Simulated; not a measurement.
# NiPt (P4/mmm): convergence with k mesh

Aim: find how far k mesh must go before the results for NiPt settle, at PBEsol. This setting moves, with any that are tied to it; all else stays.

All numbers are computed with an electronic-structure code; they aren't measurements. Logs are shortened: lines on timing, memory, paths and dates and some standing lists are left out, and cuts for length are marked.

## Step 1: The structure

Symmetry: P4/mmm, No. 123, tetragonal system. The conventional cell has a = 2.710 Å, b = 2.710 Å, c = 3.578 Å, α = 90.00°, β = 90.00°, γ = 90.00°. Around Pt (site symmetry 4/mmm) lie 8 Ni at 2.62 Å and 4 Pt at 2.71 Å. Ni (site symmetry 4/mmm) is surrounded by 8 Pt at 2.62 Å and 4 Ni at 2.71 Å.

The cell comes from a database or a generator and needn't be the stable form of this composition.

## Step 2: With k mesh 3 × 3 × 2


input.yaml

```yaml
crystal:
  lattice:
    - [2.7099397941, 0.0, 0.0]
    - [0.0, 2.7099397941, 0.0]
    - [0.0, 0.0, 3.57832]
  atoms:
    - { symbol: Pt, position: [0.0, 0.0, 0.0] }
    - { symbol: Ni, position: [0.5, 0.5, 0.5], spin: 1.0, spin_axis: [1.0, 0.0, 0.0] }
hamiltonian:
  xc: pbesol
  pseudopotentials: { kind: paw_fr }
magnetization:
  noncollinear: true
  spin_orbit: true
kpoints:
  mp_grid: { grid: [3, 3, 2] }
scf:
  occupations: { method: gaussian, width: 0.1 }
output:
  forces: true
  stress: true
  eigenvalues: true
```

Potentials or basis: built-in PAW.

Command:

```sh
$ dft run input.yaml --threads 2 --pin off --max-ram 5632MiB --backend cpu --events-out ev --progress --plain --runs-dir out
```

The program printed:

```text
Warning: output.stress: scf.convergence.dr2_threshold = 1e-7 eV (the SCF's general default) is looser than the 2e-10 eV advised for a printed stress (1e-10 eV for each atom of the cell: 2). What an SCF threshold leaves in a stress goes as its square root, and in the free energy as the threshold itself, and one threshold admits the most on a small cell: of the crystals measured, under no hybrid functional and no lock of the moments, on runs that ended without the residual-converged pass, on stresses that held no estimate of that error, the worst erred by over 100 MPa in a component at 1e-7 eV an atom and by under 5 at 1e-10. Set scf.convergence.dr2_threshold to 2e-10 eV or tighter. The threshold is an SCF's pass mark: one that does not reach it within its budget of iterations ends unconverged, or closes short of it on a stop that the run arms, and scf.convergence.dr2_threshold's page says what that costs each kind of run
Warning: RAYON_NUM_THREADS=2 ignored (pool sized by the plan → 2); use --threads N
Engine: dft, aarch64-unknown-linux-gnu
Pseudopotentials: kind: paw_fr
Pseudopotential: Pt, paw_fr, valence charge 18, recommended cutoff 420 eV (normal), Pt.paw#standard-fr
Pseudopotential: Ni, paw_fr, valence charge 18, recommended cutoff 420 eV (normal), Ni.paw#standard-fr
Functional definition: PBEsol
  exchange = pbesol_x
  correlation = pbesol_c
Crystal: 2 atoms, lattice volume = 26.278 Å³
Basis set: ecut = 420 eV, 519 PW (Γ), exchange–correlation on 40×40×48 points (8 copies of the dense FFT grid, shifted against one another)
Bands: 44, of which v1, the nominal top of the filled ones, is band 36 counted from 1 (35 counted from 0)
Symmetry: 4 space group operations + 4 with time reversal
Magnetic group: BNS 47.252 (UNI 350), of the structure as read, at distance tolerance 3.0e-5 Å
k-points: 8 of 18
Projection manifold: j_resolved (fully-relativistic pseudo-atomic orbitals)
Non-local potential: Pt, projectors of the file, l = 0: 3, l = 1: 4, l = 2: 4, l = 3: 2
Non-local potential: Ni, projectors of the file, l = 0: 3, l = 1: 4, l = 2: 6, l = 3: 2
PAW form: soft (Blöchl's): semilocal exchange-correlation on the pseudo side does not see the compensation charge
PAW frozen core: Pt, regenerated for the run's functional, and the local potential with it (the file was generated under x = pbe(κ = 0.804, μ = 0.2195149727645171), c = pbe(β = 0.06672455060314922))
PAW frozen core: Ni, regenerated for the run's functional, and the local potential with it (the file was generated under x = pbe(κ = 0.804, μ = 0.2195149727645171), c = pbe(β = 0.06672455060314922))
PAW one-centre angular grid: Pt, 590 points (default); XC on 64 Gauss nodes
PAW one-centre angular grid: Ni, 590 points (default); XC on 64 Gauss nodes
Initial density: superposition of atomic densities (chi_scale 0.1, normalization cell)
Starting moments: Σ|m| = 1 μB on 1 of 2 sites
Initial wavefunctions: pseudopotential atomic-orbital guess
Functional: x = pbesol(κ = 0.804, μ = 0.12345679012345678), c = pbesol(β = 0.046)
SCF iter   1: F=—  HF=-18225.536522 eV  |F-HF|=—  |Δ(HF+E_count)|=         —  Δρ=2.74e-1  dr2=2.43e1  dr2_m=9.90e-1  ethr=3.10e-3  |M|=5.17e-1 ∫|m|=5.40e-1 μB  |m|>n=0.0e0 m-floor=0.0e0 τ_xc=0.0e0 mc-row=0.0e0  β_m=0.30  ⟨swp⟩=8.2  Hψ=1689  notcnv=0  defer=2
preconditioner: auto → none  [metal: Δε(μ)=0.068 eV  Ē_g=9.029 eV  σ=0.100 eV  W_gap=0.36  n_scr=6 (ndim 8)  ℏωp=32.4 eV  f_vac=0.000  D(μ)=5.42/eV (n_scr^D=98)  sad-step TF]
SCF iter   2: F=—  HF=-18223.691682 eV  |F-HF|=—  |Δ(HF+E_count)|=    1.84e0  Δρ=1.73e-1  dr2=4.26e0  dr2_m=8.12e-2  ethr=3.10e-3  |M|=1.12e0 ∫|m|=1.12e0 μB  |m|>n=0.0e0 m-floor=0.0e0 τ_xc=2.3e-4 mc-row=0.0e0  β_m=1.00  ⟨swp⟩=3.0  Hψ=815  notcnv=0  defer=19
SCF iter   3: F=—  HF=-18222.912155 eV  |F-HF|=—  |Δ(HF+E_count)|=   7.80e-1  Δρ=5.53e-2  dr2=7.54e-1  dr2_m=1.86e-1  ethr=3.10e-3  |M|=8.46e-1 ∫|m|=8.64e-1 μB  |m|>n=0.0e0 m-floor=0.0e0 τ_xc=3.7e-4 mc-row=0.0e0  β_m=0.30  ⟨swp⟩=2.4  Hψ=755  notcnv=0  defer=16
[... 56 lines left out ...]
  site 1: m = (+1.1269, -0.0000, +0.0000) μB, |m| = 1.1269 μB  (R = 1.08 Å)
Free energy (F): -18222.895617 eV
Harris-Foulkes:  -18222.895617 eV  (|F-HF|=1.29e-8)
Internal energy: -18222.877570 eV  (E = F + TS)
E sigma→0 (E₀):  -18222.886593 eV
Entropy (-TS):   -0.018047 eV (-9.023 meV/atom)
Fermi energy:    20.429187 eV
--- Per-component energies (eV) ---
  E_band       = -424.261956
  E_kinetic    = 917.475200
  E_local      = -5002.952106  (includes V_loc(G=0)·N_el)
  E_nonlocal   = 826.122411
  E_hartree    = 2026.825996
  E_xc         = -344.905573
  E_vxc        = -411.896504  (∫ρ·V_xc dr)
  E_paw        = -10935.612009  (= ΣΔE_a)
  E_vpaw       = -806.657893  (= ΣTr[D̂ρ^β])
  E_aug_tail   = 0.000657  (compensation charges beyond the density's cutoff)
  E_ewald      = -5710.322807
  E_core_change = 0.490661  (= ΣΔE_core)
  E_smearing   = -0.018047  (= −TS)
  E_closure    = -0.000000  (closes the sum)
  Σ components = -18222.895617   (vs F -18222.895617, Δ=0.00e0)
--- Forces (eV/Å), atoms counted from 1 ---
  atom   1  Pt     0.00000000     0.00000000     0.00000000
  atom   2  Ni     0.00000000     0.00000000     0.00000000
  max |Σ_I F_I| component: 0.00e0 eV/Å
--- Stress (GPa, compression-positive) ---
        0.718490       0.000000       0.000000
        0.000000       1.549217       0.000000
        0.000000       0.000000      -3.809976
  P = ⅓ Tr σ = -0.5141 GPa (-5.141 kbar)
--- Band table (eV; the first three rows and the last of 8) ---
  k-point 0: bands = ["-83.2351", "-81.8821", "-77.7771", "-77.4007", "-44.9809", "-44.4833", "-43.0700", "-42.9607", "-42.8122", "-42.3686", "-41.9592", "-41.7248", "-28.0731", "-27.8287", "-27.6683", "-27.5585", "10.8917", "11.0390", "14.3848", "14.5361", "14.8066", "14.8748", "17.1573", "17.1827", "17.8860", "18.0188", "18.1933", "18.5877", "18.9953", "19.0578", "19.5956", "19.8894", "20.1519", "20.2224", "20.4931", "20.9259", "21.3433", "21.4420", "23.4398", "23.5879", "31.3344", "31.7324", "31.8406", "31.8420"]
  k-point 1: bands = ["-83.2349", "-81.8819", "-77.7770", "-77.4006", "-44.9792", "-44.4815", "-43.0672", "-42.9673", "-42.8132", "-42.3710", "-41.9590", "-41.7251", "-28.0859", "-27.8363", "-27.6698", "-27.5659", "12.9603", "13.1311", "14.9260", "15.0034", "15.1275", "15.2985", "17.3836", "17.6813", "17.8751", "18.1727", "18.1961", "18.2873", "18.4023", "18.8133", "18.8922", "18.9151", "19.1558", "19.2857", "19.2978", "19.5202", "19.5592", "20.0837", "20.1417", "20.6037", "36.2296", "36.4102", "36.4181", "36.5056"]
  k-point 2: bands = ["-83.2325", "-81.8794", "-77.7654", "-77.3890", "-44.9885", "-44.4854", "-43.0846", "-42.9995", "-42.8452", "-42.3761", "-41.9598", "-41.7440", "-28.2022", "-27.8529", "-27.7116", "-27.7110", "13.2672", "13.4335", "15.3511", "15.7091", "15.9582", "16.3654", "16.4911", "16.9683", "17.6981", "17.8594", "17.8679", "18.2557", "18.6487", "18.7450", "18.8141", "18.9254", "19.0243", "19.6858", "19.6888", "19.7218", "20.5102", "20.5755", "24.8543", "25.1797", "28.9119", "29.2938", "31.3833", "31.7074"]
  k-point 7: bands = ["-83.2300", "-81.8767", "-77.7537", "-77.3772", "-44.9903", "-44.5025", "-43.1004", "-43.0170", "-42.8814", "-42.3875", "-41.9885", "-41.7401", "-28.1776", "-28.0390", "-27.9112", "-27.6927", "15.1377", "15.3585", "15.5050", "15.6658", "16.1838", "16.4754", "16.6595", "16.9841", "17.3331", "17.5087", "17.7993", "18.1973", "18.4551", "18.8169", "19.1634", "19.3365", "19.5304", "19.6741", "20.2258", "20.3464", "22.7245", "23.4150", "24.1851", "24.6665", "29.3902", "29.7155", "30.6520", "30.7888"]
```

It took 15 s on 2 threads of Arm Neoverse V2, shared host; peak memory 0.39 GiB.

What came out:

* Free energy: -18222.8956 eV
* Pressure: -0.5 GPa
* Band gap on the k mesh: none (metal or under the smearing width)
* Net moment: 1.82 μB per cell
* Absolute moment: 1.84 μB per cell

## Step 3: With k mesh 4 × 4 × 3

input.yaml, as its differences from that of step 2:

```diff
@@ -15,3 +15,3 @@
 kpoints:
-  mp_grid: { grid: [3, 3, 2] }
+  mp_grid: { grid: [4, 4, 3] }
 scf:
```

Potentials or basis: built-in PAW.

Command:

```sh
$ dft run input.yaml --threads 2 --pin off --max-ram 5632MiB --backend cpu --events-out ev --progress --plain --runs-dir out
```

Wall time 7.7 s (2 threads of Arm Neoverse V2, shared host); peak memory 0.42 GiB.

Results:

| Item | Value |
| --- | --- |
| Free energy | -18223.3309 eV |
| Pressure | -8.2 GPa |
| Band gap on the k mesh | none (metal or under the smearing width) |
| Net moment | 0.43 μB per cell |
| Absolute moment | 0.48 μB per cell |

## Step 4: With k mesh 5 × 5 × 4

input.yaml, as its differences from that of step 3:

```diff
@@ -15,3 +15,3 @@
 kpoints:
-  mp_grid: { grid: [4, 4, 3] }
+  mp_grid: { grid: [5, 5, 4] }
 scf:
```

Command:

```sh
$ dft run input.yaml --threads 2 --pin off --max-ram 5632MiB --backend cpu --events-out ev --progress --plain --runs-dir out
```

It took 9.8 s on 2 threads of Arm Neoverse V2, shared host; peak memory 0.45 GiB.

Results:

```yaml
Free_energy: -18223.1061 eV
Pressure: -4.3 GPa
Band_gap_on_the_k_mesh: none (metal or under the smearing width)
Net_moment: 1.26 μB per cell
Absolute_moment: 1.31 μB per cell
```

## Step 5: With k mesh 6 × 6 × 4

input.yaml, as its differences from that of step 4:

```diff
@@ -15,3 +15,3 @@
 kpoints:
-  mp_grid: { grid: [5, 5, 4] }
+  mp_grid: { grid: [6, 6, 4] }
 scf:
```

Command:

```sh
$ dft run input.yaml --threads 2 --pin off --max-ram 5632MiB --backend cpu --events-out ev --progress --plain --runs-dir out
```

Run time: 17 s. Hardware: 2 threads of Arm Neoverse V2, shared host; peak memory 0.49 GiB.

What came out:

* Free energy: -18223.2485 eV
* Pressure: -6.7 GPa
* Band gap on the k mesh: none (metal or under the smearing width)
* Net moment: 0.82 μB per cell
* Absolute moment: 0.88 μB per cell

## Step 6: With k mesh 7 × 7 × 6

input.yaml, as its differences from that of step 5:

```diff
@@ -15,3 +15,3 @@
 kpoints:
-  mp_grid: { grid: [6, 6, 4] }
+  mp_grid: { grid: [7, 7, 6] }
 scf:
```

Potentials or basis: built-in PAW.

Command:

```sh
$ dft run input.yaml --threads 2 --pin off --max-ram 5632MiB --backend cpu --events-out ev --progress --plain --runs-dir out
```

It took 19 s on 2 threads of Arm Neoverse V2, shared host; peak memory 0.51 GiB.

Results (log left out):

```yaml
Free_energy: -18223.2145 eV
Pressure: -6.2 GPa
Band_gap_on_the_k_mesh: none (metal or under the smearing width)
Net_moment: 0.89 μB per cell
Absolute_moment: 0.95 μB per cell
```

## Step 7: With k mesh 9 × 9 × 7

input.yaml, as its differences from that of step 6:

```diff
@@ -15,3 +15,3 @@
 kpoints:
-  mp_grid: { grid: [7, 7, 6] }
+  mp_grid: { grid: [9, 9, 7] }
 scf:
```

Command:

```sh
$ dft run input.yaml --threads 2 --pin off --max-ram 5632MiB --backend cpu --events-out ev --progress --plain --runs-dir out
```

It took 30 s on 2 threads of Arm Neoverse V2, shared host; peak memory 0.56 GiB.

It converged, with:

```yaml
Free_energy: -18223.2349 eV
Pressure: -6.6 GPa
Band_gap_on_the_k_mesh: none (metal or under the smearing width)
Net_moment: 0.77 μB per cell
Absolute_moment: 0.84 μB per cell
```

## Step 8: With k mesh 11 × 11 × 8

input.yaml, as its differences from that of step 7:

```diff
@@ -15,3 +15,3 @@
 kpoints:
-  mp_grid: { grid: [9, 9, 7] }
+  mp_grid: { grid: [11, 11, 8] }
 scf:
```

Command:

```sh
$ dft run input.yaml --threads 2 --pin off --max-ram 5632MiB --backend cpu --events-out ev --progress --plain --runs-dir out
```

Run time: 49 s. Hardware: 2 threads of Arm Neoverse V2, shared host; peak memory 0.67 GiB.

It converged, with:

```yaml
Free_energy: -18223.2282 eV
Pressure: -6.2 GPa
Band_gap_on_the_k_mesh: none (metal or under the smearing width)
Net_moment: 0.87 μB per cell
Absolute_moment: 0.94 μB per cell
```

## Step 9: With k mesh 13 × 13 × 10

input.yaml, as its differences from that of step 8:

```diff
@@ -15,3 +15,3 @@
 kpoints:
-  mp_grid: { grid: [11, 11, 8] }
+  mp_grid: { grid: [13, 13, 10] }
 scf:
```

Potentials or basis: built-in PAW.

Command:

```sh
$ dft run input.yaml --threads 2 --pin off --max-ram 5632MiB --backend cpu --events-out ev --progress --plain --runs-dir out
```

Wall time 79 s (2 threads of Arm Neoverse V2, shared host); peak memory 0.86 GiB.

It converged, with:

| Item | Value |
| --- | --- |
| Free energy | -18223.2271 eV |
| Pressure | -6.1 GPa |
| Band gap on the k mesh | none (metal or under the smearing width) |
| Net moment | 0.92 μB per cell |
| Absolute moment | 0.99 μB per cell |

## Step 10: With k mesh 16 × 16 × 12

input.yaml, as its differences from that of step 9:

```diff
@@ -15,3 +15,3 @@
 kpoints:
-  mp_grid: { grid: [13, 13, 10] }
+  mp_grid: { grid: [16, 16, 12] }
 scf:
```

Command:

```sh
$ dft run input.yaml --threads 2 --pin off --max-ram 5632MiB --backend cpu --events-out ev --progress --plain --runs-dir out
```

Wall time 2.7 min (2 threads of Arm Neoverse V2, shared host); peak memory 1.3 GiB.

It converged, with:

```yaml
Free_energy: -18223.2262 eV
Pressure: -6.2 GPa
Band_gap_on_the_k_mesh: none (metal or under the smearing width)
Net_moment: 0.88 μB per cell
Absolute_moment: 0.95 μB per cell
```

## Step 11: Result

| k mesh | energy less the tightest run, at zero smearing (meV/atom) | pressure (GPa) | absolute moment (μB) | SCF cycles | CPU time (s) | peak memory (GiB) |
| --- | --- | --- | --- | --- | --- | --- |
| 3 × 3 × 2 | 165.70 | -0.51 | 1.84 | 50 | 28 | 0.39 |
| 4 × 4 × 3 | -53.43 | -8.24 | 0.48 | 18 | 15 | 0.42 |
| 5 × 5 × 4 | 59.88 | -4.32 | 1.31 | 17 | 19 | 0.45 |
| 6 × 6 × 4 | -10.41 | -6.71 | 0.88 | 20 | 34 | 0.49 |
| 7 × 7 × 6 | 5.30 | -6.19 | 0.95 | 17 | 38 | 0.51 |
| 9 × 9 × 7 | -4.70 | -6.58 | 0.84 | 18 | 60 | 0.56 |
| 11 × 11 × 8 | -1.09 | -6.24 | 0.94 | 17 | 97 | 0.67 |
| 13 × 13 × 10 | -0.81 | -6.11 | 0.99 | 17 | 160 | 0.86 |
| 16 × 16 × 12 | 0.00 | -6.19 | 0.95 | 18 | 320 | 1.3 |

Against the tightest run, the energy stays within 1 meV/atom from 13 × 13 × 10 on; the pressure stays within 0.1 GPa from 11 × 11 × 8 on. Not settled before the last step: the absolute moment (to 0.02 μB). Meshes of other sizes hit other points, so gaps and Fermi surfaces needn't settle smoothly. The tightest run that finished is the yardstick and may itself not be fully converged.

Caveats: the PAW data sets come from PBE, with cores solved anew for the run's functional, which leaves a small shift of forces and pressure; the thresholds are loose for stress.
